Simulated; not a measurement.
# CaZn5: candidate structures, part 2 of 3

Aim: relax 2 candidate structures of CaZn5 by the same steps and rank them by energy.

DFT PBE, scalar-relativistic, plane waves, PAW. The steps go on from the part before.

### 5 Quick check of gap, pressure and forces (candidate B)

File input.yaml:

```yaml
crystal:
  lattice:
    - [0.0, 3.6922317201, 3.6922317201]
    - [3.6922317201, 0.0, 3.6922317201]
    - [3.6922317201, 3.6922317201, 0.0]
  atoms:
    - { symbol: Ca, position: [0.0, 0.0, 0.0] }
    - { symbol: Zn, position: [0.375, 0.875, 0.375] }
    - { symbol: Zn, position: [0.375, 0.375, 0.875] }
    - { symbol: Zn, position: [0.375, 0.375, 0.375] }
    - { symbol: Zn, position: [0.875, 0.375, 0.375] }
    - { symbol: Zn, position: [0.75, 0.75, 0.75] }
basis:
  ecutwfc: 420
kpoints:
  mp_grid: { grid: [4, 4, 4] }
hamiltonian:
  xc: pbe
scf:
  occupations: { method: gaussian, width: 0.1 }
  lower_state_search: "off"
output:
  forces: true
  stress: true
  eigenvalues: true
```

On the command line:

```
> dft run input.yaml --threads 1 --pin off --max-ram 2560MiB --backend cpu --events-out ev --progress --plain --runs-dir out
```

Log (excerpt; [...] marks lines left out):

```text
[...]
SCF converged after 7 iterations
Free energy (F): -18412.516955 eV
[...]
E sigma→0 (E₀):  -18412.505187 eV
Entropy (-TS):   -0.023537 eV (-3.923 meV/atom)
Fermi energy:    10.839318 eV
[...]
--- Forces (eV/Å), atoms counted from 1 ---
  atom   1  Ca    -0.00000000    -0.00000000     0.00000000
  atom   2  Zn     0.04930954    -0.04930954     0.04930954
  atom   3  Zn     0.04930954     0.04930954    -0.04930954
  atom   4  Zn    -0.04930954    -0.04930954    -0.04930954
  atom   5  Zn    -0.04930954     0.04930954     0.04930954
  atom   6  Zn     0.00000000     0.00000000    -0.00000000
[...]
--- Stress (GPa, compression-positive) ---
        3.964574      -0.000000      -0.000000
        0.000000       3.964574       0.000000
       -0.000000       0.000000       3.964574
  P = ⅓ Tr σ = 3.9646 GPa (39.646 kbar)
--- Band table (eV; the first three rows and the last of 8) ---
[...]
```

Run time: 3.5 s. Hardware: 1 thread of Arm Neoverse V1, shared host; peak memory 0.31 GiB.

Read-out: pressure 4.0 GPa, largest force 0.09 eV/Å, gap on this mesh none (metal). The gap decides the next run's mesh: 10×10×10 points.

### 6 The relaxation (candidate B)

Changes to input.yaml since step 5:

```diff
@@ -15,3 +15,3 @@
 kpoints:
-  mp_grid: { grid: [4, 4, 4] }
+  mp_grid: { grid: [10, 10, 10] }
 hamiltonian:
@@ -20,3 +20,2 @@
   occupations: { method: gaussian, width: 0.1 }
-  lower_state_search: "off"
 output:
@@ -25 +24,10 @@
   eigenvalues: true
+  write_density: true
+  write_potential: true
+  elf: true
+  volumetric_format: npy
+relax:
+  adjacent_minimum: "off"
+  f_tol: 0.01
+  max_steps: 80
+  cell: { stress_tol: 0.05 }
```

On the command line:

```
> dft run input.yaml --threads 1 --pin off --max-ram 2560MiB --backend cpu --events-out ev --progress --plain --runs-dir out
```

Log:

```text
Warning: RAYON_NUM_THREADS=1 ignored (pool sized by the plan → 1); use --threads N
[... 9 set-up lines as earlier in the session ...]
Crystal: 6 atoms, lattice volume = 100.669 Å³
Basis set: ecut = 420 eV, 1989 PW (Γ), exchange–correlation on 72×72×72 points (8 copies of the dense FFT grid, shifted against one another)
Bands: 42, of which v1, the nominal top of the filled ones, is band 35 counted from 1 (34 counted from 0)
[... 1 set-up line as earlier in the session ...]
Space group: F-43m (ITA 216), of the structure as read, at distance tolerance 4.7e-5 Å
k-points: 47 of 1000 (time reversal used)
[... 8 set-up lines as earlier in the session ...]
SCF iter   1: F=—  HF=-18412.622359 eV  |F-HF|=—  |Δ(HF+E_count)|=         —  Δρ=2.38e-3  dr2=6.07e-3  ethr=1.77e-3  ⟨swp⟩=8.6  Hψ=8554  notcnv=0
preconditioner: auto → Kerker (q_TF=auto, 2.568 Å⁻¹)  [metal: Δε(μ)=0.157 eV  Ē_g=10.824 eV  σ=0.100 eV  W_gap=0.49  n_scr=26 (ndim 8)  ℏωp=30.5 eV  f_vac=0.000  D(μ)=1.84/eV (n_scr^D=14)]
SCF iter   2: F=—  HF=-18412.622833 eV  |F-HF|=—  |Δ(HF+E_count)|=   4.74e-4  Δρ=8.71e-4  dr2=1.27e-3  ethr=8.68e-6  ⟨swp⟩=2.0  Hψ=3714  notcnv=0
SCF iter   3: F=—  HF=-18412.622507 eV  |F-HF|=—  |Δ(HF+E_count)|=   3.26e-4  Δρ=6.84e-4  dr2=9.44e-4  ethr=1.81e-6  ⟨swp⟩=2.0  Hψ=3062  notcnv=0
SCF iter   4: F=—  HF=-18412.622254 eV  |F-HF|=—  |Δ(HF+E_count)|=   2.53e-4  Δρ=2.03e-4  dr2=3.65e-5  ethr=1.35e-6  ⟨swp⟩=2.0  Hψ=3092  notcnv=0
SCF iter   5: F=—  HF=-18412.622268 eV  |F-HF|=—  |Δ(HF+E_count)|=   1.38e-5  Δρ=7.53e-5  dr2=4.47e-6  ethr=5.21e-8  ⟨swp⟩=2.0  Hψ=3334  notcnv=0
SCF iter   6: F=—  HF=-18412.622267 eV  |F-HF|=—  |Δ(HF+E_count)|=   6.65e-7  Δρ=4.82e-5  dr2=1.25e-6  ethr=6.39e-9  ⟨swp⟩=2.0  Hψ=3282  notcnv=0
SCF iter   7: F=—  HF=-18412.622266 eV  |F-HF|=—  |Δ(HF+E_count)|=   8.58e-7  Δρ=1.49e-5  dr2=1.20e-7  ethr=1.79e-9  ⟨swp⟩=2.0  Hψ=3331  notcnv=0
SCF iter   8: F=-18412.622266 eV  HF=-18412.622266 eV  |F-HF|=2.15e-9  |Δ(HF+E_count)|=   7.73e-8  Δρ=3.20e-6  dr2=1.22e-8  ethr=1.43e-10  ⟨swp⟩=12.1  Hψ=14753  notcnv=0
SCF 1 converged in 8 iterations: F = -18412.622266 eV  dr2 = 1.22e-8
relax step   1: F+E_penalty+E_count = -18412.62226614 eV  Δ(F+E_penalty+E_count) = +0.000e0 eV  max|allowed force component| = 6.332e-3 eV/Å  Δτ_max = 0.0000 Å  P = +4.453 GPa  Ω = 100.669 Å³  (8 SCF iters, dr2 threshold 1.00e-7 eV, accepted)
Crystal: 6 atoms, lattice volume = 106.072 Å³
Basis set: ecut = 420 eV, 2085 PW (Γ), exchange–correlation on 72×72×72 points (8 copies of the dense FFT grid, shifted against one another)
[... 2 set-up lines as earlier in the session ...]
iter 1 solved again at ethr=7.41e-5 eV; its pass at ethr=3.10e-3 eV (dr2=5.19e-2 eV) is discarded
SCF iter   1: F=—  HF=-18412.729054 eV  |F-HF|=—  |Δ(HF+E_count)|=         —  Δρ=6.57e-3  dr2=5.41e-2  ethr=7.41e-5  ⟨swp⟩=1.0  Hψ=9556  notcnv=0
preconditioner: auto → Kerker (q_TF=auto, 2.546 Å⁻¹)  [metal: Δε(μ)=0.025 eV  Ē_g=10.723 eV  σ=0.100 eV  W_gap=0.14  n_scr=26 (ndim 8)  ℏωp=29.7 eV  f_vac=0.000  D(μ)=1.78/eV (n_scr^D=14)]
SCF iter   2: F=—  HF=-18412.717018 eV  |F-HF|=—  |Δ(HF+E_count)|=   1.20e-2  Δρ=1.96e-3  dr2=9.90e-3  ethr=7.41e-5  ⟨swp⟩=2.0  Hψ=3739  notcnv=0
SCF iter   3: F=—  HF=-18412.713153 eV  |F-HF|=—  |Δ(HF+E_count)|=   3.87e-3  Δρ=1.78e-3  dr2=7.58e-3  ethr=1.41e-5  ⟨swp⟩=2.0  Hψ=3231  notcnv=0
SCF iter   4: F=—  HF=-18412.710619 eV  |F-HF|=—  |Δ(HF+E_count)|=   2.53e-3  Δρ=6.49e-4  dr2=4.07e-4  ethr=1.08e-5  ⟨swp⟩=2.4  Hψ=3386  notcnv=0
SCF iter   5: F=—  HF=-18412.710645 eV  |F-HF|=—  |Δ(HF+E_count)|=   2.63e-5  Δρ=2.52e-4  dr2=7.15e-5  ethr=5.82e-7  ⟨swp⟩=2.0  Hψ=3683  notcnv=0
SCF iter   6: F=—  HF=-18412.710624 eV  |F-HF|=—  |Δ(HF+E_count)|=   2.14e-5  Δρ=1.32e-4  dr2=1.79e-5  ethr=1.02e-7  ⟨swp⟩=2.0  Hψ=3107  notcnv=0
SCF iter   7: F=—  HF=-18412.710618 eV  |F-HF|=—  |Δ(HF+E_count)|=   5.79e-6  Δρ=5.28e-5  dr2=1.42e-6  ethr=2.56e-8  ⟨swp⟩=2.0  Hψ=3486  notcnv=0
SCF iter   8: F=-18412.710618 eV  HF=-18412.710619 eV  |F-HF|=1.32e-7  |Δ(HF+E_count)|=   4.45e-7  Δρ=1.24e-5  dr2=2.85e-7  ethr=8.57e-10  ⟨swp⟩=13.2  Hψ=17150  notcnv=0
SCF 2 converged in 8 iterations: F = -18412.710618 eV  dr2 = 2.85e-7
  Residual-converged pass: ⟨swp⟩=1.0  Hψ=2162  notcnv=0  max |occ|·‖R‖ = 7.1e-9 eV (tolerance 1.0e-8 eV)  dr2=2.85e-7  dr2_onsite=3.14e-8  max |Δocc| = 1.8e-11
relax step   2: F+E_penalty+E_count = -18412.71061839 eV  Δ(F+E_penalty+E_count) = -8.835e-2 eV  max|allowed force component| = 2.460e-4 eV/Å  Δτ_max = 0.0004 Å  P = +1.087 GPa  Ω = 106.072 Å³  energy of the carried Pulay correction = -2.331e-3 eV  (8 SCF iters, dr2 threshold 6.00e-7 eV, accepted)
Crystal: 6 atoms, lattice volume = 107.942 Å³
iter 1 solved again at ethr=7.85e-6 eV; its pass at ethr=3.10e-3 eV (dr2=5.50e-3 eV) is discarded
SCF iter   1: F=—  HF=-18412.718748 eV  |F-HF|=—  |Δ(HF+E_count)|=         —  Δρ=2.08e-3  dr2=5.68e-3  ethr=7.85e-6  ⟨swp⟩=2.0  Hψ=8802  notcnv=0
preconditioner: auto → Kerker (q_TF=auto, 2.538 Å⁻¹)  [metal: Δε(μ)=0.024 eV  Ē_g=10.565 eV  σ=0.100 eV  W_gap=0.14  n_scr=26 (ndim 8)  ℏωp=29.5 eV  f_vac=0.000  D(μ)=1.82/eV (n_scr^D=14)]
SCF iter   2: F=—  HF=-18412.717502 eV  |F-HF|=—  |Δ(HF+E_count)|=   1.25e-3  Δρ=6.27e-4  dr2=1.09e-3  ethr=7.85e-6  ⟨swp⟩=2.0  Hψ=3312  notcnv=0
SCF iter   3: F=—  HF=-18412.717104 eV  |F-HF|=—  |Δ(HF+E_count)|=   3.97e-4  Δρ=5.58e-4  dr2=7.76e-4  ethr=1.56e-6  ⟨swp⟩=2.0  Hψ=3328  notcnv=0
SCF iter   4: F=—  HF=-18412.716847 eV  |F-HF|=—  |Δ(HF+E_count)|=   2.57e-4  Δρ=2.07e-4  dr2=4.54e-5  ethr=1.11e-6  ⟨swp⟩=2.4  Hψ=3386  notcnv=0
SCF iter   5: F=—  HF=-18412.716857 eV  |F-HF|=—  |Δ(HF+E_count)|=   9.22e-6  Δρ=7.87e-5  dr2=6.13e-6  ethr=6.48e-8  ⟨swp⟩=2.0  Hψ=3578  notcnv=0
SCF iter   6: F=—  HF=-18412.716855 eV  |F-HF|=—  |Δ(HF+E_count)|=   1.72e-6  Δρ=4.30e-5  dr2=1.78e-6  ethr=8.75e-9  ⟨swp⟩=2.0  Hψ=3355  notcnv=0
SCF iter   7: F=-18412.716854 eV  HF=-18412.716854 eV  |F-HF|=4.73e-8  |Δ(HF+E_count)|=   6.79e-7  Δρ=1.52e-5  dr2=1.64e-7  ethr=8.57e-10  ⟨swp⟩=12.0  Hψ=17310  notcnv=0
SCF 3 converged in 7 iterations: F = -18412.716854 eV  dr2 = 1.64e-7
  Residual-converged pass: ⟨swp⟩=1.0  Hψ=2163  notcnv=0  max |occ|·‖R‖ = 7.0e-9 eV (tolerance 1.0e-8 eV)  dr2=1.64e-7  dr2_onsite=1.07e-7  max |Δocc| = 8.0e-11
relax step   3: F+E_penalty+E_count = -18412.71685411 eV  Δ(F+E_penalty+E_count) = -6.236e-3 eV  max|allowed force component| = 2.462e-4 eV/Å  Δτ_max = 0.0001 Å  P = +0.132 GPa  Ω = 107.942 Å³  energy of the carried Pulay correction = -3.109e-3 eV  (7 SCF iters, dr2 threshold 6.00e-7 eV, accepted)
Crystal: 6 atoms, lattice volume = 108.206 Å³
iter 1 solved again at ethr=1.62e-7 eV; its pass at ethr=3.10e-3 eV (dr2=1.14e-4 eV) is discarded
SCF iter   1: F=—  HF=-18412.716882 eV  |F-HF|=—  |Δ(HF+E_count)|=         —  Δρ=2.89e-4  dr2=1.10e-4  ethr=1.62e-7  ⟨swp⟩=2.0  Hψ=8604  notcnv=0
preconditioner: auto → Kerker (q_TF=auto, 2.537 Å⁻¹)  [metal: Δε(μ)=0.022 eV  Ē_g=10.517 eV  σ=0.100 eV  W_gap=0.12  n_scr=26 (ndim 8)  ℏωp=29.4 eV  f_vac=0.000  D(μ)=1.82/eV (n_scr^D=14)]
SCF iter   2: F=—  HF=-18412.716860 eV  |F-HF|=—  |Δ(HF+E_count)|=   2.29e-5  Δρ=8.43e-5  dr2=2.26e-5  ethr=1.57e-7  ⟨swp⟩=2.0  Hψ=3284  notcnv=0
SCF iter   3: F=—  HF=-18412.716863 eV  |F-HF|=—  |Δ(HF+E_count)|=   3.29e-6  Δρ=7.82e-5  dr2=1.49e-5  ethr=3.23e-8  ⟨swp⟩=2.0  Hψ=3360  notcnv=0
SCF iter   4: F=—  HF=-18412.716858 eV  |F-HF|=—  |Δ(HF+E_count)|=   4.94e-6  Δρ=3.10e-5  dr2=9.73e-7  ethr=2.12e-8  ⟨swp⟩=2.4  Hψ=3349  notcnv=0
SCF iter   5: F=—  HF=-18412.716858 eV  |F-HF|=—  |Δ(HF+E_count)|=   4.14e-8  Δρ=8.87e-6  dr2=9.48e-8  ethr=1.39e-9  ⟨swp⟩=2.0  Hψ=3578  notcnv=0
SCF iter   6: F=—  HF=-18412.716858 eV  |F-HF|=—  |Δ(HF+E_count)|=   9.08e-9  Δρ=7.53e-6  dr2=3.98e-8  ethr=6.21e-11  ⟨swp⟩=9.8  Hψ=14723  notcnv=0
SCF iter   7: F=-18412.716858 eV  HF=-18412.716858 eV  |F-HF|=3.17e-10  |Δ(HF+E_count)|=   2.28e-8  Δρ=1.63e-6  dr2=1.77e-9  ethr=5.68e-11  ⟨swp⟩=9.9  Hψ=14053  notcnv=0
SCF 4 converged in 7 iterations: F = -18412.716858 eV  dr2 = 1.77e-9
relax step   4: F+E_penalty+E_count = -18412.71685789 eV  Δ(F+E_penalty+E_count) = -3.779e-6 eV  max|allowed force component| = 5.345e-5 eV/Å  Δτ_max = 0.0000 Å  P = +0.005 GPa  Ω = 108.206 Å³  energy of the carried Pulay correction = -3.218e-3 eV  (7 SCF iters, dr2 threshold 4.35e-8 eV, accepted)
[... 1 set-up line as earlier in the session ...]
iter 1 solved again at ethr=5.60e-8 eV; its pass at ethr=3.10e-3 eV (dr2=3.92e-5 eV) is discarded
SCF iter   1: F=—  HF=-18412.716799 eV  |F-HF|=—  |Δ(HF+E_count)|=         —  Δρ=7.75e-4  dr2=1.64e-5  ethr=5.60e-8  ⟨swp⟩=3.0  Hψ=14214  notcnv=0
preconditioner: auto → Kerker (q_TF=auto, 2.537 Å⁻¹)  [metal: Δε(μ)=0.021 eV  Ē_g=10.511 eV  σ=0.100 eV  W_gap=0.12  n_scr=26 (ndim 8)  ℏωp=29.4 eV  f_vac=0.000  D(μ)=1.82/eV (n_scr^D=14)]
SCF iter   2: F=—  HF=-18412.719163 eV  |F-HF|=—  |Δ(HF+E_count)|=   2.36e-3  Δρ=4.26e-4  dr2=1.97e-5  ethr=2.34e-8  ⟨swp⟩=2.0  Hψ=3436  notcnv=0
SCF iter   3: F=—  HF=-18412.719818 eV  |F-HF|=—  |Δ(HF+E_count)|=   6.55e-4  Δρ=1.68e-4  dr2=1.15e-6  ethr=2.34e-8  ⟨swp⟩=2.0  Hψ=3188  notcnv=0
SCF iter   4: F=—  HF=-18412.719965 eV  |F-HF|=—  |Δ(HF+E_count)|=   1.47e-4  Δρ=1.21e-5  dr2=3.66e-8  ethr=1.64e-9  ⟨swp⟩=2.0  Hψ=3437  notcnv=0
SCF iter   5: F=—  HF=-18412.719966 eV  |F-HF|=—  |Δ(HF+E_count)|=   6.14e-7  Δρ=5.18e-6  dr2=1.09e-8  ethr=5.23e-11  ⟨swp⟩=2.0  Hψ=3437  notcnv=0
SCF iter   6: F=—  HF=-18412.719966 eV  |F-HF|=—  |Δ(HF+E_count)|=   2.03e-8  Δρ=3.95e-6  dr2=8.01e-9  ethr=1.56e-11  ⟨swp⟩=2.0  Hψ=3437  notcnv=0
SCF iter   7: F=—  HF=-18412.719966 eV  |F-HF|=—  |Δ(HF+E_count)|=   5.70e-9  Δρ=1.02e-6  dr2=6.41e-10  ethr=1.14e-11  ⟨swp⟩=2.1  Hψ=3045  notcnv=0
SCF iter   8: F=-18412.719966 eV  HF=-18412.719966 eV  |F-HF|=4.37e-11  |Δ(HF+E_count)|=  6.08e-10  Δρ=1.83e-7  dr2=5.51e-11  ethr=1.00e-12  ⟨swp⟩=4.9  Hψ=11242  notcnv=0
SCF 5 converged in 8 iterations: F = -18412.719966 eV  dr2 = 5.51e-11
relax step   5: F+E_penalty+E_count = -18412.71996609 eV  Δ(F+E_penalty+E_count) = -3.108e-3 eV  max|allowed force component| = 1.773e-6 eV/Å  Δτ_max = 0.0000 Å  P = +0.001 GPa  Ω = 108.206 Å³  stress off target by 1.46e-3 GPa  SCF on the basis re-selected at this cell (its energy is not comparable with the rows above)  (8 SCF iters)
basis re-selected at this cell: Δ(F+E_penalty+E_count) = -3.108e-3 eV, ΔP = -0.004 GPa vs the last step (what re-selecting the basis moved, of the pressure what is left beyond the Pulay correction that the steps carried, after the strain that the cell walked since its last selection, with what the two solves' SCF thresholds leave and, on support functions, any second-order correction that the steps lacked; it is no measure of the basis error at this ecutwfc). This SCF's stress stands 1.46e-3 GPa from its target on what of the cell is left free (relax.cell.stress_tol is 5.00e-2 GPa) and its largest allowed force component is 1.77e-6 eV/Å (relax.f_tol is 1.00e-2 eV/Å): within both
SCF converged after 8 iterations
Free energy (F): -18412.719966 eV
Harris-Foulkes:  -18412.719966 eV  (|F-HF|=4.37e-11)
Internal energy: -18412.710875 eV  (E = F + TS)
E sigma→0 (E₀):  -18412.715421 eV
Entropy (-TS):   -0.009091 eV (-1.515 meV/atom)
Fermi energy:    9.656295 eV
--- Per-component energies (eV) ---
  E_band       = 51.785907
  E_kinetic    = 932.828112
  E_local      = -8974.937165  (includes V_loc(G=0)·N_el)
  E_nonlocal   = 3115.028376
  E_hartree    = 3716.767245
  E_xc         = -825.385627
  E_vxc        = -433.487961  (∫ρ·V_xc dr)
  E_paw        = -9981.037077  (= ΣΔE_a)
  E_vpaw       = -2021.177932  (= ΣTr[D̂ρ^β])
  E_aug_tail   = -0.001844  (compensation charges beyond the density's cutoff)
  E_ewald      = -6395.972894
  E_smearing   = -0.009091  (= −TS)
  E_closure    = -0.000000  (closes the sum)
  Σ components = -18412.719966   (vs F -18412.719966, Δ=0.00e0)
--- Forces (eV/Å), atoms counted from 1 ---
  atom   1  Ca    -0.00000000    -0.00000000     0.00000000
  atom   2  Zn     0.00000177    -0.00000177     0.00000177
  atom   3  Zn     0.00000177     0.00000177    -0.00000177
  atom   4  Zn    -0.00000177    -0.00000177    -0.00000177
  atom   5  Zn    -0.00000177     0.00000177     0.00000177
  atom   6  Zn     0.00000000     0.00000000    -0.00000000
  max |Σ_I F_I| component: 2.25e-16 eV/Å
--- Stress (GPa, compression-positive) ---
        0.001456      -0.000000      -0.000000
        0.000000       0.001456       0.000000
       -0.000000       0.000000       0.001456
  P = ⅓ Tr σ = 0.0015 GPa (0.015 kbar)
--- Band table (eV; the first three rows and the last of 47) ---
  k-point 0: bands = ["-31.3664", "-12.4289", "-12.4289", "-12.4289", "0.3841", "1.5979", "1.6781", "1.6781", "1.6781", "1.8816", "1.8816", "2.0374", "2.0374", "2.0374", "2.4495", "2.4495", "2.4733", "2.4733", "2.4733", "2.5130", "2.5130", "2.5130", "2.6381", "2.6381", "2.6725", "2.6725", "2.6725", "2.9144", "2.9144", "2.9144", "7.3715", "8.1624", "8.1624", "8.1624", "9.3057", "9.7672", "9.7672", "9.7672", "10.1227", "10.1227", "13.4170", "13.4170"]
  k-point 1: bands = ["-31.3664", "-12.4298", "-12.4290", "-12.4290", "0.4526", "1.6284", "1.6850", "1.6933", "1.6933", "1.8902", "1.8902", "2.0325", "2.0448", "2.0448", "2.4360", "2.4360", "2.4670", "2.4773", "2.4773", "2.5125", "2.5136", "2.5136", "2.6192", "2.6192", "2.6538", "2.6862", "2.6862", "2.8871", "2.8871", "2.9144", "6.8468", "7.8890", "8.1282", "8.1282", "9.4510", "9.5698", "9.5698", "10.4215", "10.4215", "10.5888", "13.1091", "13.4300"]
  k-point 2: bands = ["-31.3664", "-12.4320", "-12.4292", "-12.4292", "0.6445", "1.7020", "1.7257", "1.7334", "1.7334", "1.9176", "1.9176", "2.0234", "2.0680", "2.0680", "2.4067", "2.4067", "2.4389", "2.4710", "2.4710", "2.5110", "2.5182", "2.5182", "2.5933", "2.5933", "2.6131", "2.6975", "2.6975", "2.8159", "2.8159", "2.9143", "5.8227", "7.5355", "8.0440", "8.0440", "9.3610", "9.3610", "9.9406", "10.8951", "10.8951", "11.6145", "13.0772", "13.4820"]
  k-point 46: bands = ["-31.3662", "-12.4352", "-12.4335", "-12.4318", "1.6993", "1.7099", "1.9036", "1.9094", "2.0141", "2.0165", "2.0667", "2.0995", "2.1620", "2.2389", "2.2506", "2.2933", "2.3142", "2.3484", "2.4439", "2.4514", "2.4732", "2.4812", "2.5261", "2.5503", "2.6238", "2.6338", "2.6497", "2.6637", "2.7105", "3.6565", "3.7969", "4.7914", "5.8053", "8.6267", "9.8355", "10.0276", "10.9296", "12.2668", "12.7158", "13.4861", "13.7456", "14.6168"]
--- Relaxed structure (4 steps of the walk, 4 accepted, 1 SCFs on fresh bases) ---
  F+E_penalty+E_count = -18412.71996609 eV   max|allowed force component| = 1.773e-6 eV/Å   (the final SCF, on the basis selected at the relaxed cell)
  cell:  # Å, volume = 108.2059 Å³
    - [4.280112507632295e-33, 3.7821633774394807, 3.7821633774394807]
    - [3.7821633774394807, 3.79266851901662e-33, 3.7821633774394807]
    - [3.7821633774394807, 3.7821633774394807, 2.365964349805855e-33]
  atoms:
    - { symbol: Ca, position: [-3.288202501274937e-21, 3.7470214549417396e-21, 5.352887792774768e-22] }
    - { symbol: Zn, position: [0.37501966683109605, 0.8749409995067119, 0.375019666831096] }
    - { symbol: Zn, position: [0.37501966683109605, 0.37501966683109605, 0.8749409995067119] }
    - { symbol: Zn, position: [0.37501966683109605, 0.37501966683109605, 0.37501966683109605] }
    - { symbol: Zn, position: [0.8749409995067119, 0.37501966683109605, 0.375019666831096] }
    - { symbol: Zn, position: [0.7500000000000001, 0.7500000000000001, 0.7500000000000001] }
```

It took 2.5 min on 1 thread of Arm Neoverse V1, shared host; peak memory 0.45 GiB.

Relaxation path:

| step | energy from step 1 (eV/cell) | largest force component (eV/Å) | pressure (GPa) | volume (Å³) |
| --- | --- | --- | --- | --- |
| 1 | 0.0000 | 0.0063 | 4.45 | 100.67 |
| 2 | -0.0884 | 0.0002 | 1.09 | 106.07 |
| 3 | -0.0946 | 0.0002 | 0.13 | 107.94 |
| 4 | -0.0946 | 0.0001 | 0.00 | 108.21 |
| 5 | -0.0977 | 0.0000 | 0.00 | 108.21 |

Step 1 is the start. Step 5 repeats the geometry before it on a plane-wave basis chosen anew for that cell, so its energy need not be comparable with the rows above.

Lengths and angles in the start's conventional setting:

|  | before | after | change |
| --- | --- | --- | --- |
| a (Å) | 7.384 | 7.564 | +2.4 % |
| b (Å) | 7.384 | 7.564 | +2.4 % |
| c (Å) | 7.384 | 7.564 | +2.4 % |
| volume (Å³/atom) | 16.78 | 18.03 | +7.5 % |
| shortest distance (Å) | 2.611 | 2.674 | +2.4 % |
| space group (0.01 Å) | F-43m | F-43m | same |

The run keeps the 24 symmetry operations of the start, so it could not have lowered the symmetry.

The maps below are laid out on this run's own conventional cell (a, b, c = 7.564, 7.564, 7.564 Å).

Density in a lattice plane of the grid's cell (edges 7.56 and 7.56 Å, at 0.125 of the third edge), which holds Zn.

Ten even steps from '0' (0.08 e/Å³) to '9' (26.42 e/Å³):
```
000000000000000000000000
000000004940000000000000
000000004930000000000000
000000000100000000000000
000000000000000000000000
000100000000000000000000
003940000000000000000000
004940000000000000000000
000000000000000000000000
000000000000000000000000
000000000000000000000000
000000000000000000004940
000000000000000000004930
000000000000000000000100
000000000000000000000000
000000000000000100000000
000000000000003940000000
000000000000004940000000
000000000000000000000000
000000000000000000000000
```
Columns run along the first of these edges and rows up along the second, over one cell in 24 and 20 even steps from the bottom left corner. Atoms in the plane (fractional): Zn at (0.12, 0.62), Zn at (0.62, 0.12), Zn at (0.38, 0.88), Zn at (0.88, 0.38).

ELF in the same plane.

Values, 12 rows by 12 columns:
```
0.15 0.07 0.28 0.23 0.03 0.02 0.21 0.31 0.29 0.29 0.17 0.05
0.15 0.28 0.37 0.23 0.03 0.03 0.20 0.29 0.24 0.21 0.25 0.17
0.30 0.23 0.23 0.30 0.23 0.23 0.30 0.29 0.21 0.20 0.21 0.29
0.20 0.03 0.03 0.23 0.37 0.28 0.15 0.17 0.25 0.21 0.24 0.29
0.21 0.02 0.03 0.23 0.28 0.07 0.15 0.06 0.17 0.29 0.29 0.31
0.30 0.21 0.20 0.30 0.15 0.15 0.47 0.15 0.15 0.30 0.20 0.21
0.21 0.31 0.29 0.29 0.17 0.05 0.15 0.07 0.28 0.23 0.03 0.02
0.20 0.29 0.24 0.21 0.25 0.17 0.15 0.28 0.37 0.23 0.03 0.03
0.30 0.29 0.21 0.20 0.21 0.29 0.30 0.23 0.23 0.30 0.23 0.23
0.15 0.17 0.25 0.21 0.24 0.29 0.20 0.03 0.03 0.23 0.37 0.28
0.15 0.06 0.17 0.29 0.29 0.31 0.21 0.02 0.03 0.23 0.28 0.07
0.47 0.15 0.15 0.30 0.20 0.21 0.30 0.21 0.20 0.30 0.15 0.15
```
Columns run along the first of these edges and rows up along the second, over one cell in 12 and 12 even steps from the bottom left corner. Atoms in the plane (fractional): Zn at (0.12, 0.62), Zn at (0.62, 0.12), Zn at (0.38, 0.88), Zn at (0.88, 0.38).

Both are smooth fields of the valence electrons: close to the nuclei they are not physical.

(Continued in part 3 of 3.)
